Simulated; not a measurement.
**LaSb: a single-point run**

Wanted: a converged single-point run for LaSb, and a check of what comes out. The structure is shown as the input types it.

Method: density functional or hybrid calculation with the settings of its input, plane waves (as first typed).

## (1) The structure to begin with

Symmetry: Fm-3m, No. 225, cubic system. The conventional cell has a = 6.563 Å, b = 6.563 Å, c = 6.563 Å, α = 90.00°, β = 90.00°, γ = 90.00°. La (site symmetry m-3m) has 6 Sb at 3.28 Å as nearest neighbours. Sb (site symmetry m-3m) has 6 La at 3.28 Å as nearest neighbours.

Coordinates:

```
CELL_PARAMETERS angstrom
0.00000 3.28138 3.28138
3.28138 0.00000 3.28138
3.28138 3.28138 0.00000
ATOMIC_POSITIONS crystal
La 0.00000 0.00000 0.00000
Sb 0.50000 0.50000 0.50000
```

## (2) The run

Input file input.yaml:

```yaml
crystal:
  lattice:
    - [0.0, 3.2813849985, 3.2813849985]
    - [3.2813849985, 0.0, 3.2813849985]
    - [3.2813849985, 3.2813849985, 0.0]
  atoms:
    - { symbol: La, position: [0.0, 0.0, 0.0] }
    - { symbol: Sb, position: [0.5, 0.5, 0.5] }
kpoints:
  mp_grid: { grid: [2, 4, 6] }
hamiltonian:
  xc: pbe
scf:
  occupations: { method: fermi_dirac, width: 0.02 }
  n_extra_bands: 4
output:
  forces: true
  stress: true
  eigenvalues: true
```

Command:

```
dft run input.yaml --threads 4 --pin off --max-ram 3686MiB --backend cpu --events-out ev --progress --plain --runs-dir out
```

What it wrote:

```text
Warning: crystal.symmetry: narrowed to the stabiliser of the k-point mesh — unitary ops 48 → 4; excluded 44 operations that carry a point of the 2×4×6 mesh (shift [0, 0, 0]) off the mesh (the run samples exactly the mesh kpoints.mp_grid names, as under crystal.symmetry.detect: false, and its converged state has the mesh's symmetry, not the crystal's; ε∞, the Born charges and the force constants of a linear response (`dielectric:` by the response, `phonons.method: dfpt`) are averaged over those of the crystal's operations that the state keeps within a tolerance, where `mesh_tensors`, `unaveraged_element` or `gamma_mean_max_change_ev_ang2` stands beside them; a row that `dielectric.field_direction` solves alone is averaged likewise, with nothing beside; a Γ-centred mesh of equal divisions is mapped onto itself by every operation and keeps the whole group, as does a half-shifted one under kpoints.further_shifts: images)
Warning: RAYON_NUM_THREADS=4 ignored (pool sized by the plan → 4); use --threads N
scf.n_extra_bands = 4 over 13 filled bands (N_el = 26.0): the run solves 17 bands
Engine: dft, aarch64-unknown-linux-gnu
Pseudopotentials: kind: paw
Pseudopotential: La, paw, valence charge 11, recommended cutoff 420 eV (normal), La.paw
Pseudopotential: Sb, paw, valence charge 15, recommended cutoff 420 eV (normal), Sb.paw
Functional definition: PBE
  parameter kappa = 0.804
  parameter beta = 0.06672455060314922
  exchange = pbe_x(kappa = kappa, mu = beta*pi^2/3)
  correlation = pbe_c(beta = beta)
Crystal: 2 atoms, lattice volume = 70.665 Å³
Basis set: ecut = 420 eV, 1411 PW (Γ), exchange–correlation on 64×64×64 points (8 copies of the dense FFT grid, shifted against one another)
Bands: 17, of which v1, the nominal top of the filled ones, is band 13 counted from 1 (12 counted from 0)
Symmetry: 4 space group operations
k-points: 21 of 48
Non-local potential: La, projectors of the file, l = 0: 3, l = 1: 2, l = 2: 2, l = 3: 3
Non-local potential: Sb, projectors of the file, l = 0: 2, l = 1: 2, l = 2: 2, l = 3: 2
PAW form: soft (Blöchl's): semilocal exchange-correlation on the pseudo side does not see the compensation charge
PAW one-centre angular grid: La, 590 points (default); XC on 64 Gauss nodes
PAW one-centre angular grid: Sb, 590 points (default); XC on 64 Gauss nodes
Initial density: superposition of atomic densities (neutral atoms: chi_scale 0, normalization atom), corrected by the library's trained network
Initial wavefunctions: pseudopotential atomic-orbital guess
Functional: x = pbe(κ = 0.804, μ = 0.2195149727645171), c = pbe(β = 0.06672455060314922)
SCF iter   1: F=—  HF=-12737.022944 eV  |F-HF|=—  |Δ(HF+E_count)|=         —  Δρ=1.91e-3  dr2=4.03e-3  ethr=1.77e-3  ⟨swp⟩=5.7  Hψ=1637  notcnv=0
preconditioner: auto → none  [insulator: Δε(μ)=0.355 eV  Ē_g=10.556 eV  σ=0.020 eV  W_gap=1.00  n_scr=14 (ndim 8)  ℏωp=16.5 eV  f_vac=0.000  D(μ)=0.00/eV (n_scr^D=0)  ε∞_Penn≈3.5]
SCF iter   2: F=—  HF=-12737.022325 eV  |F-HF|=—  |Δ(HF+E_count)|=   6.19e-4  Δρ=1.13e-3  dr2=1.50e-3  ethr=1.55e-5  ⟨swp⟩=2.9  Hψ=929  notcnv=0
SCF iter   3: F=—  HF=-12737.022211 eV  |F-HF|=—  |Δ(HF+E_count)|=   1.15e-4  Δρ=5.35e-4  dr2=3.06e-4  ethr=5.77e-6  ⟨swp⟩=2.7  Hψ=709  notcnv=0  defer=3
SCF iter   4: F=—  HF=-12737.022225 eV  |F-HF|=—  |Δ(HF+E_count)|=   1.42e-5  Δρ=1.44e-4  dr2=1.98e-5  ethr=1.18e-6  ⟨swp⟩=3.1  Hψ=703  notcnv=0
SCF iter   5: F=—  HF=-12737.022227 eV  |F-HF|=—  |Δ(HF+E_count)|=   2.42e-6  Δρ=3.20e-5  dr2=6.16e-7  ethr=7.61e-8  ⟨swp⟩=2.0  Hψ=608  notcnv=0
SCF iter   6: F=-12737.022228 eV  HF=-12737.022228 eV  |F-HF|=1.32e-8  |Δ(HF+E_count)|=   5.77e-7  Δρ=8.97e-6  dr2=5.71e-8  ethr=3.85e-10  ⟨swp⟩=7.4  Hψ=1827  notcnv=0
SCF 1 converged in 6 iterations: F = -12737.022228 eV  dr2 = 5.71e-8
SCF converged after 6 iterations
Free energy (F): -12737.022228 eV
Harris-Foulkes:  -12737.022228 eV  (|F-HF|=1.32e-8)
Internal energy: -12737.022220 eV  (E = F + TS)
E sigma→0 (E₀):  -12737.022224 eV
Entropy (-TS):   -0.000008 eV (-0.004 meV/atom)
Fermi energy:    9.242126 eV
--- Per-component energies (eV) ---
  E_band       = -223.977778
  E_kinetic    = 398.303933
  E_local      = -2100.320883  (includes V_loc(G=0)·N_el)
  E_nonlocal   = 459.060588
  E_hartree    = 911.854569
  E_xc         = -277.418930
  E_vxc        = -243.392437  (∫ρ·V_xc dr)
  E_paw        = -9993.630275  (= ΣΔE_a)
  E_vpaw       = -561.347037  (= ΣTr[D̂ρ^β])
  E_aug_tail   = -0.000002  (compensation charges beyond the density's cutoff)
  E_ewald      = -2134.871220
  E_smearing   = -0.000008  (= −TS)
  E_closure    = 0.000000  (closes the sum)
  Σ components = -12737.022228   (vs F -12737.022228, Δ=0.00e0)
--- Forces (eV/Å), atoms counted from 1 ---
  atom   1  La     0.00000000     0.00000000     0.00000000
  atom   2  Sb     0.00000000     0.00000000     0.00000000
  max |Σ_I F_I| component: 2.52e-29 eV/Å
--- Stress (GPa, compression-positive) ---
       -0.847560      -0.085458       0.085458
       -0.085458       0.058817       0.870011
        0.085458       0.870011       0.058817
  P = ⅓ Tr σ = -0.2433 GPa (-2.433 kbar)
--- Band table (eV; the first three rows and the last of 21) ---
  k-point 0: bands = ["-23.3622", "-18.4138", "-18.4090", "-18.3912", "-18.3836", "-18.3806", "-6.9908", "-6.9747", "-6.9579", "0.3762", "9.4086", "9.4231", "9.4256", "10.5311", "10.5395", "10.5444", "11.0988"]
  k-point 1: bands = ["-23.3584", "-18.4141", "-18.4093", "-18.3910", "-18.3834", "-18.3803", "-7.0654", "-6.9790", "-6.9593", "0.6405", "8.2612", "8.7202", "8.7368", "10.5803", "10.7916", "10.7996", "11.2765"]
  k-point 2: bands = ["-23.3507", "-18.4146", "-18.4101", "-18.3907", "-18.3830", "-18.3797", "-7.2119", "-6.9821", "-6.9620", "1.2329", "6.7605", "7.9356", "7.9530", "10.7855", "11.1155", "11.1210", "11.3411"]
  k-point 20: bands = ["-23.3447", "-18.4141", "-18.4043", "-18.3902", "-18.3812", "-18.3797", "-7.1458", "-7.1160", "-7.0501", "1.1964", "7.4058", "7.8355", "7.9984", "10.6729", "11.0530", "11.2812", "11.3006"]
```

Run time: 1.2 s. Hardware: 4 threads of Arm Neoverse N1, shared host; peak memory 0.43 GiB.

## (3) A second look at the input

The run converged and reported no error, with warnings (symmetry narrowed by mesh). Its log warns: «crystal.symmetry: narrowed to the stabiliser of the k-point mesh — unitary ops 48 → 4; excluded 44 operations that carry a point of the 2×4×6 mesh (shift [0, 0 ...»

The suspect setting: kpoints.mp_grid.grid is [2, 4, 6]. The mesh has lower symmetry than the crystal, so equivalent directions are sampled differently.

Run again and compare: set kpoints.mp_grid.grid to [4, 4, 4].

## (4) A check with that setting changed

Other changes include output requests.

input.yaml, as its differences from that of step 2:

```diff
@@ -9,3 +9,3 @@
 kpoints:
-  mp_grid: { grid: [2, 4, 6] }
+  mp_grid: { grid: [4, 4, 4] }
 hamiltonian:
@@ -19 +19,5 @@
   eigenvalues: true
+  write_density: true
+  write_potential: true
+  elf: true
+  volumetric_format: npy
```

Command:

```
dft run input.yaml --threads 4 --pin off --max-ram 3686MiB --backend cpu --events-out ev --progress --plain --runs-dir out
```

Excerpt of the output:

```text
[...]
Basis set: ecut = 420 eV, 1411 PW (Γ), exchange–correlation on 64×64×64 points (8 copies of the dense FFT grid, shifted against one another)
[...]
k-points: 8 of 64
[...]
SCF iter   1: F=—  HF=-12737.100856 eV  |F-HF|=—  |Δ(HF+E_count)|=         —  Δρ=1.23e-3  dr2=2.16e-3  ethr=1.77e-3  ⟨swp⟩=5.9  Hψ=621  notcnv=0
preconditioner: auto → none  [insulator: Δε(μ)=0.355 eV  Ē_g=10.567 eV  σ=0.020 eV  W_gap=1.00  n_scr=14 (ndim 8)  ℏωp=16.5 eV  f_vac=0.000  D(μ)=0.00/eV (n_scr^D=0)  ε∞_Penn≈3.4]
SCF iter   2: F=—  HF=-12737.100620 eV  |F-HF|=—  |Δ(HF+E_count)|=   2.36e-4  Δρ=1.02e-3  dr2=1.54e-3  ethr=8.31e-6  ⟨swp⟩=3.1  Hψ=383  notcnv=0
[...]
SCF iter   7: F=—  HF=-12737.100254 eV  |F-HF|=—  |Δ(HF+E_count)|=   1.94e-8  Δρ=1.96e-5  dr2=4.23e-7  ethr=3.85e-10  ⟨swp⟩=9.5  Hψ=1003  notcnv=0
SCF iter   8: F=-12737.100254 eV  HF=-12737.100254 eV  |F-HF|=1.34e-8  |Δ(HF+E_count)|=   1.48e-7  Δρ=3.70e-6  dr2=1.53e-8  ethr=3.85e-10  ⟨swp⟩=6.6  Hψ=920  notcnv=0
[...]
SCF converged after 8 iterations
Free energy (F): -12737.100254 eV
[...]
E sigma→0 (E₀):  -12737.100251 eV
[...]
Fermi energy:    9.240496 eV
[...]
  P = ⅓ Tr σ = -0.2568 GPa (-2.568 kbar)
[...]
```

Run time: 1.1 s. Hardware: 4 threads of Arm Neoverse N1, shared host; peak memory 0.42 GiB.

The maps below are laid out on this run's own conventional cell (a, b, c = 6.563, 6.563, 6.563 Å).

Density in a lattice plane of the grid's cell (edges 6.56 and 6.56 Å, at 0.000 of the third edge), which holds La and Sb.

Ten even steps from ' ' (0.06 e/Å³) to '@' (23.16 e/Å³):
```
                    ..--++--..                  
                        ..                      
                                                
                                                
                                                
                                                
                                                
..                                              
++--..                                      ..--
@@**..                                      ..**
++--..                                      ..--
..                                              
                                                
                                                
                                                
                                                
                                                
                        ..                      
                    ..--++--..                  
                    ..**@@**..                  
```
Columns run along the first of these edges and rows up along the second, over one cell in 24 and 20 even steps from the bottom left corner. Atoms in the plane (fractional): La at (0.00, 0.00), La at (0.50, 0.50), Sb at (0.00, 0.50), Sb at (0.50, 0.00).

ELF in the same plane.

Values, 12 rows by 12 columns:
```
0.65 0.83 0.44 0.31 0.56 0.28 0.09 0.29 0.56 0.31 0.45 0.83
0.66 0.44 0.09 0.24 0.64 0.56 0.48 0.56 0.64 0.24 0.09 0.45
0.34 0.31 0.24 0.16 0.24 0.31 0.34 0.31 0.24 0.16 0.24 0.31
0.48 0.56 0.64 0.24 0.09 0.44 0.66 0.45 0.09 0.24 0.64 0.56
0.09 0.28 0.56 0.31 0.44 0.83 0.65 0.83 0.45 0.31 0.56 0.29
0.00 0.09 0.48 0.34 0.66 0.65 0.03 0.65 0.66 0.34 0.48 0.09
0.09 0.29 0.56 0.31 0.45 0.83 0.65 0.83 0.44 0.31 0.56 0.28
0.48 0.56 0.64 0.24 0.09 0.45 0.66 0.44 0.09 0.24 0.64 0.56
0.34 0.31 0.24 0.16 0.24 0.31 0.34 0.31 0.24 0.16 0.24 0.31
0.66 0.45 0.09 0.24 0.64 0.56 0.48 0.56 0.64 0.24 0.09 0.44
0.65 0.83 0.45 0.31 0.56 0.29 0.09 0.28 0.56 0.31 0.44 0.83
0.03 0.65 0.66 0.34 0.48 0.09 0.00 0.09 0.48 0.34 0.66 0.65
```
Columns run along the first of these edges and rows up along the second, over one cell in 12 and 12 even steps from the bottom left corner. Atoms in the plane (fractional): La at (0.00, 0.00), La at (0.50, 0.50), Sb at (0.00, 0.50), Sb at (0.50, 0.00).

Both are smooth fields of the valence electrons: close to the nuclei they are not physical.

The highest ELF values outside the cores: 0.67 beside Sb, off the lines to its neighbours, 1.5 Å from Sb.

```tsv
run	ending	energy change	pressure (GPa)	gap (eV)	force (eV/Å)	cycles	time
first try	converged	+39.0 meV/atom	-0.2	0.00	0.00	6	1.2 s
second try	converged	0	-0.3	0.00	0.00	8	1.1 s
```

## (5) Summary of results

| quantity | value |
| --- | --- |
| first try | converged, 6 SCF cycles |
| fault in the input | uneven k-mesh |
| second try | converged, 8 SCF cycles |
| energy (zero set by the potentials) | -12737.1003 eV |
| pressure | -0.26 GPa |
| gap on the mesh | none (metal on this mesh) |
| largest force | 0.000 eV/Å |

In words: Both runs converge, but the first lies +39.0 meV/atom from the second. The second, on usual settings, is the one to trust of the two, though its own convergence isn't tested here.
